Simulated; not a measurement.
# ZnSe with one H guest: a line through an energy map, part 2 of 2

Aim: follow the energy of ZnSe with one H guest (9 atoms in the cell, cell charge +1) along one coordinate, place of H9 along a1, with the other held at place of H9 along a2 = 0.000.

DFT PBEsol, scalar-relativistic, plane waves, PAW. The steps go on from the part before.

## Step 4: Grid point (2/6, 0/6) of the map's two axes

Input file input.yaml:

```yaml
crystal:
  lattice:
    - [-4.0256375597, -4.0256375597, 0.0]
    - [-4.0256375597, 4.0256375597, 0.0]
    - [4.0256375597, 0.0, -5.5406228226]
  atoms:
    - { symbol: Zn, position: [0.5, 0.5, 0.0] }
    - { symbol: Zn, position: [0.0, 0.0, 0.0] }
    - { symbol: Zn, position: [0.0, 0.5, 0.0] }
    - { symbol: Zn, position: [0.5, 0.0, 0.0] }
    - { symbol: Se, position: [0.1161581573, 0.6161581573, 0.7323163146] }
    - { symbol: Se, position: [0.6161581573, 0.1161581573, 0.7323163146] }
    - { symbol: Se, position: [0.8838418427, 0.8838418427, 0.2676836854] }
    - { symbol: Se, position: [0.3838418427, 0.3838418427, 0.2676836854] }
    - { symbol: H, position: [-0.1250295623, 0.3749704377, -0.4197305536] }
total_charge: 1
basis:
  ecutwfc: 420
kpoints:
  mp_grid: { grid: [6, 6, 6] }
hamiltonian:
  xc: pbesol
  pseudopotentials: { kind: paw, paw: { folder: soft_1 } }
scf:
  occupations: { method: gaussian, width: 0.05 }
output:
  forces: true
  stress: true
  eigenvalues: true
  write_density: true
  write_potential: true
  elf: true
  volumetric_format: npy
```

Launch:

```console
$ dft run input.yaml --threads 4 --pin off --max-ram 8192MiB --backend cpu --events-out ev --progress --plain --runs-dir out
```

What it wrote:

```text
Warning: <dir> the record states the generating functional pbe (its physics header spells it `PBE`), which answers neither for hamiltonian.xc's functional nor for the pbesol family's — results may be inconsistent (PPs are generated against a specific XC)
Warning: <dir> the record states the generating functional pbe (its physics header spells it `PBE`), which answers neither for hamiltonian.xc's functional nor for the pbesol family's — results may be inconsistent (PPs are generated against a specific XC)
Warning: <dir> the record states the generating functional pbe (its physics header spells it `PBE`), which answers neither for hamiltonian.xc's functional nor for the pbesol family's — results may be inconsistent (PPs are generated against a specific XC)
Warning: RAYON_NUM_THREADS=4 ignored (pool sized by the plan → 4); use --threads N
Engine: dft, aarch64-unknown-linux-gnu
Pseudopotentials: kind: paw
Pseudopotential: Zn, paw, valence charge 12, recommended cutoff 420 eV (normal), <dir>
Pseudopotential: Se, paw, valence charge 16, recommended cutoff 420 eV (normal), <dir>
Pseudopotential: H, paw, valence charge 1, recommended cutoff 420 eV (normal), <dir>
Functional definition: PBEsol
  exchange = pbesol_x
  correlation = pbesol_c
Crystal: 9 atoms, lattice volume = 179.580 Å³
Basis set: ecut = 420 eV, 3539 PW (Γ), exchange–correlation on 80×80×96 points (8 copies of the dense FFT grid, shifted against one another)
Bands: 68, of which v1, the nominal top of the filled ones, is band 56 counted from 1 (55 counted from 0)
Symmetry: 2 space group operations
Space group: Cm (ITA 8), of the structure as read, at distance tolerance 5.6e-5 Å
k-points: 68 of 216 (time reversal used)
Non-local potential: Zn, projectors of the file, l = 0: 2, l = 1: 2, l = 2: 3, l = 3: 1
Non-local potential: Se, projectors of the file, l = 0: 2, l = 1: 2, l = 2: 3, l = 3: 1
Non-local potential: H, projectors of the file, l = 0: 2, l = 1: 1
PAW form: soft (Blöchl's): semilocal exchange-correlation on the pseudo side does not see the compensation charge
PAW frozen core: Zn, regenerated for the run's functional, and the local potential with it (the file was generated under x = pbe(κ = 0.804, μ = 0.2195149727645171), c = pbe(β = 0.06672455060314922))
PAW frozen core: Se, regenerated for the run's functional, and the local potential with it (the file was generated under x = pbe(κ = 0.804, μ = 0.2195149727645171), c = pbe(β = 0.06672455060314922))
PAW one-centre angular grid: Zn, 590 points (default); XC on 64 Gauss nodes
PAW one-centre angular grid: Se, 590 points (default); XC on 64 Gauss nodes
PAW one-centre angular grid: H, 110 points (default); XC on 64 Gauss nodes
Initial density: superposition of atomic densities (chi_scale 0.1, normalization cell, long waves kept (reshape's long-wave potential 0.12 eV rms))
Initial wavefunctions: pseudopotential atomic-orbital guess
Functional: x = pbesol(κ = 0.804, μ = 0.12345679012345678), c = pbesol(β = 0.046)
SCF iter   1: F=—  HF=-34850.868136 eV  |F-HF|=—  |Δ(HF+E_count)|=         —  Δρ=9.37e-2  dr2=1.54e1  ethr=3.10e-3  ⟨swp⟩=6.2  Hψ=19460  notcnv=0  defer=48
preconditioner: auto → Resta (q_TF=auto, 2.522 Å⁻¹)  ε∞=4.5  [insulator: Δε(μ)=0.834 eV  Ē_g=12.548 eV  σ=0.050 eV  W_gap=1.00  n_scr=44 (ndim 8)  ℏωp=23.5 eV  f_vac=0.069  D(μ)=0.00/eV (n_scr^D=0)  ε∞_Penn≈4.5]
SCF iter   2: F=—  HF=-34846.919518 eV  |F-HF|=—  |Δ(HF+E_count)|=    3.95e0  Δρ=1.67e-2  dr2=1.20e0  ethr=3.10e-3  ⟨swp⟩=3.0  Hψ=8382  notcnv=0  defer=399
SCF iter   3: F=—  HF=-34846.379848 eV  |F-HF|=—  |Δ(HF+E_count)|=   5.40e-1  Δρ=1.37e-2  dr2=5.18e-1  ethr=1.07e-3  ⟨swp⟩=2.0  Hψ=6887  notcnv=0  defer=399
SCF iter   4: F=—  HF=-34846.321240 eV  |F-HF|=—  |Δ(HF+E_count)|=   5.86e-2  Δρ=7.95e-3  dr2=7.33e-2  ethr=4.62e-4  ⟨swp⟩=3.1  Hψ=8237  notcnv=0  defer=396
SCF iter   5: F=—  HF=-34846.345109 eV  |F-HF|=—  |Δ(HF+E_count)|=   2.39e-2  Δρ=2.29e-3  dr2=7.17e-3  ethr=6.55e-5  ⟨swp⟩=2.0  Hψ=6892  notcnv=0  defer=396
SCF iter   6: F=—  HF=-34846.344042 eV  |F-HF|=—  |Δ(HF+E_count)|=   1.07e-3  Δρ=1.16e-3  dr2=1.70e-3  ethr=6.40e-6  ⟨swp⟩=2.0  Hψ=8036  notcnv=0  defer=396
SCF iter   7: F=—  HF=-34846.344331 eV  |F-HF|=—  |Δ(HF+E_count)|=   2.89e-4  Δρ=5.33e-4  dr2=3.85e-4  ethr=1.52e-6  ⟨swp⟩=2.0  Hψ=6403  notcnv=0  defer=396
SCF iter   8: F=—  HF=-34846.344564 eV  |F-HF|=—  |Δ(HF+E_count)|=   2.33e-4  Δρ=2.80e-4  dr2=8.85e-5  ethr=3.44e-7  ⟨swp⟩=2.0  Hψ=6404  notcnv=0  defer=396
SCF iter   9: F=—  HF=-34846.344576 eV  |F-HF|=—  |Δ(HF+E_count)|=   1.27e-5  Δρ=5.99e-5  dr2=4.93e-6  ethr=7.90e-8  ⟨swp⟩=2.0  Hψ=8111  notcnv=0  defer=396
SCF iter  10: F=—  HF=-34846.344587 eV  |F-HF|=—  |Δ(HF+E_count)|=   1.02e-5  Δρ=1.11e-5  dr2=2.27e-7  ethr=4.40e-9  ⟨swp⟩=2.0  Hψ=6702  notcnv=0  defer=396
SCF iter  11: F=-34846.344587 eV  HF=-34846.344587 eV  |F-HF|=5.83e-9  |Δ(HF+E_count)|=   3.82e-7  Δρ=4.08e-6  dr2=3.74e-8  ethr=8.93e-11  ⟨swp⟩=16.2  Hψ=40204  notcnv=0
SCF 1 converged in 11 iterations: F = -34846.344587 eV  dr2 = 3.74e-8
SCF converged after 11 iterations
Free energy (F): -34846.344587 eV
Harris-Foulkes:  -34846.344587 eV  (|F-HF|=5.83e-9)
Internal energy: -34846.344587 eV  (E = F + TS)
E sigma→0 (E₀):  -34846.344587 eV
Fermi energy:    7.207072 eV
--- Per-component energies (eV) ---
  E_band       = -1567.281674
  E_kinetic    = 1033.025000
  E_local      = -19908.051743  (includes V_loc(G=0)·N_el)
  E_nonlocal   = 1873.141010
  E_hartree    = 9217.510308
  E_xc         = -647.713390
  E_vxc        = -564.702161  (∫ρ·V_xc dr)
  E_paw        = -15785.248863  (= ΣΔE_a)
  E_vpaw       = -2435.704997  (= ΣTr[D̂ρ^β])
  E_aug_tail   = -0.003097  (compensation charges beyond the density's cutoff)
  E_ewald      = -10636.227042
  E_core_change = 7.223231  (= ΣΔE_core)
  E_smearing   = -0.000000  (= −TS)
  E_closure    = 0.000000  (closes the sum)
  E_deformation_potential = 12.577642  (in the stress; not in F)
  Σ components = -34846.344587   (vs F -34846.344587, Δ=0.00e0)
--- Forces (eV/Å), atoms counted from 1 ---
  atom   1  Zn     0.08068520    -0.34934566    -0.17952696
  atom   2  Zn     0.08068520     0.34934566    -0.17952696
  atom   3  Zn     0.40338601     0.00000000    -0.55412861
  atom   4  Zn    -1.08855427     0.00000000    -0.78212742
  atom   5  Se     0.67353925     0.00000000     1.10224487
  atom   6  Se     0.12686876     0.00000000     0.16083851
  atom   7  Se     0.16229500     0.18852277     0.27492045
  atom   8  Se     0.16229500    -0.18852277     0.27492045
  atom   9  H     -0.60118129     0.00000000    -0.11758446
  max |Σ_I F_I| component: 2.99e-5 eV/Å
--- Stress (GPa, compression-positive) ---
        0.901235      -0.000000      -0.597414
       -0.000000       0.957361      -0.000000
       -0.597414      -0.000000       0.711954
  P = ⅓ Tr σ = 0.8569 GPa (8.569 kbar)
--- Band table (eV; the first three rows and the last of 68) ---
  k-point 0: bands = ["-41.2019", "-41.1592", "-41.1479", "-41.0517", "-41.0515", "-40.2532", "-40.2532", "-40.2458", "-40.2457", "-40.2374", "-40.2372", "-40.2139", "-40.2137", "-40.2097", "-40.2096", "-40.1219", "-40.1191", "-40.1130", "-40.1045", "-40.1022", "-7.2861", "-6.0510", "-5.4825", "-5.3965", "-0.7389", "-0.4372", "-0.3208", "-0.2589", "-0.2578", "-0.1887", "-0.1346", "0.0755", "0.0985", "0.1784", "0.2048", "0.2270", "0.3000", "0.3080", "0.3312", "0.3667", "0.4086", "0.4213", "0.4803", "0.7063", "1.1138", "2.3118", "2.4552", "2.8905", "3.6502", "3.6904", "3.9113", "4.1840", "4.2263", "6.2531", "6.6348", "6.6901", "7.7240", "8.5811", "9.4617", "10.2753", "11.5739", "11.6165", "11.8467", "12.0833", "12.2950", "12.4284", "13.0407", "14.7236"]
  k-point 1: bands = ["-41.2019", "-41.1592", "-41.1479", "-41.0517", "-41.0515", "-40.2532", "-40.2532", "-40.2458", "-40.2457", "-40.2374", "-40.2372", "-40.2139", "-40.2137", "-40.2097", "-40.2096", "-40.1219", "-40.1191", "-40.1130", "-40.1045", "-40.1022", "-7.2505", "-6.0648", "-5.4843", "-5.4467", "-0.7514", "-0.4436", "-0.3251", "-0.2591", "-0.2570", "-0.1929", "-0.1483", "0.0585", "0.0947", "0.1797", "0.1983", "0.2226", "0.2955", "0.3018", "0.3222", "0.3683", "0.4088", "0.4193", "0.4801", "0.7061", "1.1792", "2.3130", "2.3582", "3.0458", "3.8123", "3.8565", "4.0187", "4.2729", "4.3142", "5.8510", "6.3800", "6.5425", "8.0282", "8.8297", "9.6066", "9.9756", "10.8935", "10.9786", "11.2744", "11.8988", "12.2987", "12.4650", "13.7112", "15.6265"]
  k-point 2: bands = ["-41.2019", "-41.1592", "-41.1479", "-41.0517", "-41.0515", "-40.2532", "-40.2532", "-40.2458", "-40.2457", "-40.2374", "-40.2372", "-40.2139", "-40.2137", "-40.2097", "-40.2096", "-40.1219", "-40.1191", "-40.1130", "-40.1045", "-40.1022", "-7.1709", "-6.1018", "-5.5449", "-5.4880", "-0.7775", "-0.4570", "-0.3269", "-0.2617", "-0.2536", "-0.2010", "-0.1816", "0.0412", "0.0794", "0.1823", "0.1844", "0.2123", "0.2883", "0.2894", "0.3060", "0.3709", "0.4096", "0.4162", "0.4799", "0.7058", "1.2824", "2.2207", "2.4266", "3.2870", "4.0783", "4.2040", "4.2581", "4.4907", "4.5458", "5.2311", "6.0357", "6.2345", "8.0962", "8.9515", "9.7250", "9.9508", "10.0798", "10.3538", "10.4139", "11.4037", "12.6187", "12.9394", "14.3708", "14.9580"]
  k-point 67: bands = ["-41.2019", "-41.1592", "-41.1479", "-41.0516", "-41.0515", "-40.2533", "-40.2532", "-40.2458", "-40.2457", "-40.2373", "-40.2373", "-40.2139", "-40.2138", "-40.2097", "-40.2097", "-40.1219", "-40.1191", "-40.1130", "-40.1045", "-40.1022", "-7.0364", "-5.8022", "-5.7623", "-5.6998", "-0.5880", "-0.1326", "-0.0817", "-0.0521", "-0.0170", "0.0061", "0.0653", "0.0914", "0.1273", "0.1610", "0.1714", "0.1774", "0.2045", "0.2091", "0.2137", "0.2307", "0.2470", "0.2789", "0.3036", "0.3291", "0.7648", "1.3716", "1.7004", "2.1160", "3.4208", "4.5856", "5.3982", "5.5188", "5.8167", "5.8916", "5.9275", "6.0648", "7.9637", "9.2077", "10.2898", "10.3649", "10.8385", "12.2715", "12.5420", "12.5541", "12.5680", "12.6978", "13.3253", "13.3648"]
```

Wall time 30 s (4 threads of Arm Neoverse V2, shared host); peak memory 0.91 GiB.

Axes a, b and c in the maps are those of this run's conventional cell (a, b, c = 8.051, 8.051, 6.849 Å).

Density in a lattice plane of the grid's cell (edges 8.05 and 6.85 Å, at 0.250 of the third edge), which holds Zn and Se and H.

Ten even steps from '0' (0.01 e/Å³) to '9' (41.90 e/Å³):
```
000003200000000003200000
000000000000000000000000
000000000000000000000000
000000000000000000000000
000000000000000000000000
000000000000000000000000
000000000000000000000000
000000000000000000000000
000000000000000000000000
000000000000000000000000
000000000000000000000000
000131000000000131000000
002960000000002960000000
003610000000003610000000
000000000000000000000000
000000000000000000000000
000000230000000000230000
000003930000000003930000
```
Columns run along the first of these edges and rows up along the second, over one cell in 24 and 18 even steps from the bottom left corner. Atoms in the plane (fractional): Zn at (0.75, 0.00), Zn at (0.25, 0.00), Se at (0.63, 0.27), Se at (0.13, 0.27), H at (0.88, 0.42).

ELF in the same plane.

Ten even steps from '0' (0.00) to '9' (0.99):
```
111100001111111100001111
011100111000011100111100
011111110000011111110000
011111100000011111100000
001110000000001110000000
000000000000000000000000
000000010000000000000000
100002453100000002332343
200267876300000367667997
114788887300015888779996
157888887300168877789982
477546775201588634789721
774116763113775115664114
762157741114763246531126
765676311114765675211126
666652100114667752100126
555310000113566410000125
332100001112332100000123
```
Columns run along the first of these edges and rows up along the second, over one cell in 24 and 18 even steps from the bottom left corner. Atoms in the plane (fractional): Zn at (0.75, 0.00), Zn at (0.25, 0.00), Se at (0.63, 0.27), Se at (0.13, 0.27), H at (0.88, 0.42).

Both are smooth fields of the valence electrons: close to the nuclei they are not physical.

The highest ELF values outside the cores: 1.00 at H; 0.87 beside Se, off the lines to its neighbours, 1.0 Å from Se; 0.79 on the Se–Zn line, 0.9 Å from Se.

## Step 5: The run at (3/6, 0/6) of the map's two axes

input.yaml, as its differences from that of step 4:

```diff
@@ -14,3 +14,3 @@
     - { symbol: Se, position: [0.3838418427, 0.3838418427, 0.2676836854] }
-    - { symbol: H, position: [-0.1250295623, 0.3749704377, -0.4197305536] }
+    - { symbol: H, position: [-0.1250295623, 0.3749704377, -0.5863972203] }
 total_charge: 1
@@ -29,5 +29 @@
   eigenvalues: true
-  write_density: true
-  write_potential: true
-  elf: true
-  volumetric_format: npy
```

Launch:

```console
$ dft run input.yaml --threads 4 --pin off --max-ram 8192MiB --backend cpu --events-out ev --progress --plain --runs-dir out
```

What it wrote, cut to the lines that bear on the results:

```text
Warning: <dir> the record states the generating functional pbe (its physics header spells it `PBE`), which answers neither for hamiltonian.xc's functional nor for the pbesol family's — results may be inconsistent (PPs are generated against a specific XC)
[...]
Warning: RAYON_NUM_THREADS=4 ignored (pool sized by the plan → 4); use --threads N
[...]
[... 5 set-up lines as earlier in the session ...]
[...]
Crystal: 9 atoms, lattice volume = 179.580 Å³
Basis set: ecut = 420 eV, 3539 PW (Γ), exchange–correlation on 80×80×96 points (8 copies of the dense FFT grid, shifted against one another)
Bands: 68, of which v1, the nominal top of the filled ones, is band 56 counted from 1 (55 counted from 0)
[... 1 set-up line as earlier in the session ...]
[...]
SCF iter  11: F=-34845.962513 eV  HF=-34845.962513 eV  |F-HF|=1.28e-9  |Δ(HF+E_count)|=   7.30e-7  Δρ=4.63e-6  dr2=5.48e-8  ethr=8.93e-11  ⟨swp⟩=12.0  Hψ=20578  notcnv=0
[...]
SCF converged after 11 iterations
Free energy (F): -34845.962513 eV
[...]
E sigma→0 (E₀):  -34845.962513 eV
Fermi energy:    6.985085 eV
[...]
--- Forces (eV/Å), atoms counted from 1 ---
  atom   1  Zn     0.06897742    -0.39865789     0.08196033
  atom   2  Zn     0.06897742     0.39865789     0.08196033
  atom   3  Zn     0.25784814     0.00000000     0.15229414
  atom   4  Zn    -0.65723301     0.00000000    -0.02157839
  atom   5  Se     0.70663289     0.00000000     1.69456302
  atom   6  Se    -0.04712300     0.00000000    -0.12192791
  atom   7  Se    -0.02376520     0.22638831    -0.02899306
  atom   8  Se    -0.02376520    -0.22638831    -0.02899306
[...]
--- Stress (GPa, compression-positive) ---
        0.823269      -0.000000      -1.559698
       -0.000000       0.925838      -0.000000
       -1.559698      -0.000000      -3.027013
  P = ⅓ Tr σ = -0.4260 GPa (-4.260 kbar)
--- Band table (eV; the first three rows and the last of 68) ---
[...]
```

It took 23 s on 4 threads of Arm Neoverse V2, shared host; peak memory 0.92 GiB.

## Step 6: Point (4/6, 0/6) of the map's two axes

input.yaml, as its differences from that of step 5:

```diff
@@ -14,3 +14,3 @@
     - { symbol: Se, position: [0.3838418427, 0.3838418427, 0.2676836854] }
-    - { symbol: H, position: [-0.1250295623, 0.3749704377, -0.5863972203] }
+    - { symbol: H, position: [-0.1250295623, 0.3749704377, -0.753063887] }
 total_charge: 1
@@ -29 +29,5 @@
   eigenvalues: true
+  write_density: true
+  write_potential: true
+  elf: true
+  volumetric_format: npy
```

Launch:

```console
$ dft run input.yaml --threads 4 --pin off --max-ram 8192MiB --backend cpu --events-out ev --progress --plain --runs-dir out
```

What it wrote, cut to the lines that bear on the results:

```text
Warning: <dir> the record states the generating functional pbe (its physics header spells it `PBE`), which answers neither for hamiltonian.xc's functional nor for the pbesol family's — results may be inconsistent (PPs are generated against a specific XC)
[...]
Warning: RAYON_NUM_THREADS=4 ignored (pool sized by the plan → 4); use --threads N
[...]
[... 5 set-up lines as earlier in the session ...]
[...]
Crystal: 9 atoms, lattice volume = 179.580 Å³
Basis set: ecut = 420 eV, 3539 PW (Γ), exchange–correlation on 80×80×96 points (8 copies of the dense FFT grid, shifted against one another)
Bands: 68, of which v1, the nominal top of the filled ones, is band 56 counted from 1 (55 counted from 0)
[... 1 set-up line as earlier in the session ...]
[...]
SCF iter  12: F=-34844.714957 eV  HF=-34844.714957 eV  |F-HF|=1.04e-8  |Δ(HF+E_count)|=   2.92e-7  Δρ=4.11e-6  dr2=5.68e-8  ethr=8.93e-11  ⟨swp⟩=16.5  Hψ=39636  notcnv=0
[...]
SCF converged after 12 iterations
Free energy (F): -34844.714957 eV
[...]
E sigma→0 (E₀):  -34844.713179 eV
Entropy (-TS):   -0.003556 eV (-0.395 meV/atom)
Fermi energy:    6.415788 eV
[...]
--- Forces (eV/Å), atoms counted from 1 ---
  atom   1  Zn     0.00100830    -0.16004248     0.04763727
  atom   2  Zn     0.00100830     0.16004248     0.04763727
  atom   3  Zn     0.16324734     0.00000000     0.04645117
  atom   4  Zn    -0.15698065     0.00000000     0.04877323
  atom   5  Se     0.00116934     0.00000000     0.47715214
  atom   6  Se     0.00298313     0.00000000     0.29635529
  atom   7  Se     0.00375154     0.00062160    -0.34240705
  atom   8  Se     0.00375154    -0.00062160    -0.34240705
[...]
--- Stress (GPa, compression-positive) ---
       -0.090307      -0.000000       0.028145
       -0.000000      -0.090036      -0.000000
        0.028145      -0.000000      -0.978491
  P = ⅓ Tr σ = -0.3863 GPa (-3.863 kbar)
--- Band table (eV; the first three rows and the last of 68) ---
[...]
```

Run time: 34 s. Hardware: 4 threads of Arm Neoverse V2, shared host; peak memory 0.91 GiB.

## Step 7: Grid point (5/6, 0/6) of the map's two axes

input.yaml, as its differences from that of step 6:

```diff
@@ -14,3 +14,3 @@
     - { symbol: Se, position: [0.3838418427, 0.3838418427, 0.2676836854] }
-    - { symbol: H, position: [-0.1250295623, 0.3749704377, -0.753063887] }
+    - { symbol: H, position: [-0.1250295623, 0.3749704377, -0.9197305536] }
 total_charge: 1
```

Launch:

```console
$ dft run input.yaml --threads 4 --pin off --max-ram 8192MiB --backend cpu --events-out ev --progress --plain --runs-dir out
```

What it wrote, cut to the lines that bear on the results:

```text
Warning: <dir> the record states the generating functional pbe (its physics header spells it `PBE`), which answers neither for hamiltonian.xc's functional nor for the pbesol family's — results may be inconsistent (PPs are generated against a specific XC)
[...]
Warning: RAYON_NUM_THREADS=4 ignored (pool sized by the plan → 4); use --threads N
[...]
[... 5 set-up lines as earlier in the session ...]
[...]
Crystal: 9 atoms, lattice volume = 179.580 Å³
Basis set: ecut = 420 eV, 3539 PW (Γ), exchange–correlation on 80×80×96 points (8 copies of the dense FFT grid, shifted against one another)
Bands: 68, of which v1, the nominal top of the filled ones, is band 56 counted from 1 (55 counted from 0)
[... 1 set-up line as earlier in the session ...]
[...]
SCF iter  12: F=-34844.944585 eV  HF=-34844.944585 eV  |F-HF|=3.33e-8  |Δ(HF+E_count)|=   1.85e-7  Δρ=7.71e-6  dr2=6.55e-8  ethr=8.93e-11  ⟨swp⟩=15.0  Hψ=41266  notcnv=0
[...]
SCF converged after 12 iterations
Free energy (F): -34844.944585 eV
[...]
E sigma→0 (E₀):  -34844.944585 eV
Fermi energy:    6.912746 eV
[...]
--- Forces (eV/Å), atoms counted from 1 ---
  atom   1  Zn     0.22876169     0.62705825    -0.10349818
  atom   2  Zn     0.22876169    -0.62705825    -0.10349818
  atom   3  Zn    -3.86171138     0.00000000     1.01602214
  atom   4  Zn     0.32890429     0.00000000    -0.03282541
  atom   5  Se     0.30174959     0.00000000     0.00067397
  atom   6  Se     0.07448773     0.00000000     0.13997083
  atom   7  Se    -0.10769055     0.04629558    -0.24538518
  atom   8  Se    -0.10769055    -0.04629558    -0.24538518
[...]
--- Stress (GPa, compression-positive) ---
        5.037116      -0.000000      -0.646101
       -0.000000       2.088149      -0.000000
       -0.646102      -0.000000       0.585211
  P = ⅓ Tr σ = 2.5702 GPa (25.702 kbar)
--- Band table (eV; the first three rows and the last of 68) ---
[...]
```

It took 31 s on 4 threads of Arm Neoverse V2, shared host; peak memory 0.92 GiB.

## Step 8: The line in numbers

This closing draws on all 2 parts.

| place of H9 along a1 | step | energy (eV) | slope (eV per unit fraction) | band gap on the k-mesh (eV) | largest force on an atom (eV/Å) |
| --- | --- | --- | --- | --- | --- |
| 0.167 | 3 | 0.90 | −20.6 | 0.17 | 4.34 |
| 0.333 | 4 | 0.00 | −1.8 | 1.03 | 1.34 |
| 0.500 | 5 | 0.38 | 8.6 | 0.63 | 1.84 |
| 0.667 | 6 | 1.63 | 1.5 | 0.00 | 0.48 |
| 0.833 | 7 | 1.40 | 14.1 | 0.54 | 3.99 |

Energies count from the lowest point of the line. Slopes come from the forces (and the stress, where the cell changes), not from differences of energies.

**Reading.** The lowest point of the line is at 0.333. Energies and slopes round the minimum, fitted together, put the minimum at 0.3933, with a curvature of about 58 eV per (unit fraction)². The highest point computed, at 0.667, lies 1.63 eV above the lowest. The gap on the mesh reads zero on part of the line; semilocal functionals close small gaps early. This is one cut through a surface in two coordinates; it holds the lowest point sampled, which need not be a minimum. The host is rigid and the atom is kept to this plane, so wells and barriers of the map are not those of diffusion. The cell is charged and small, and no correction for images or background is made. The gap on the mesh closes on part of the grid. Spin polarisation is off in the runs that give these values; a magnetic solution could lie lower.
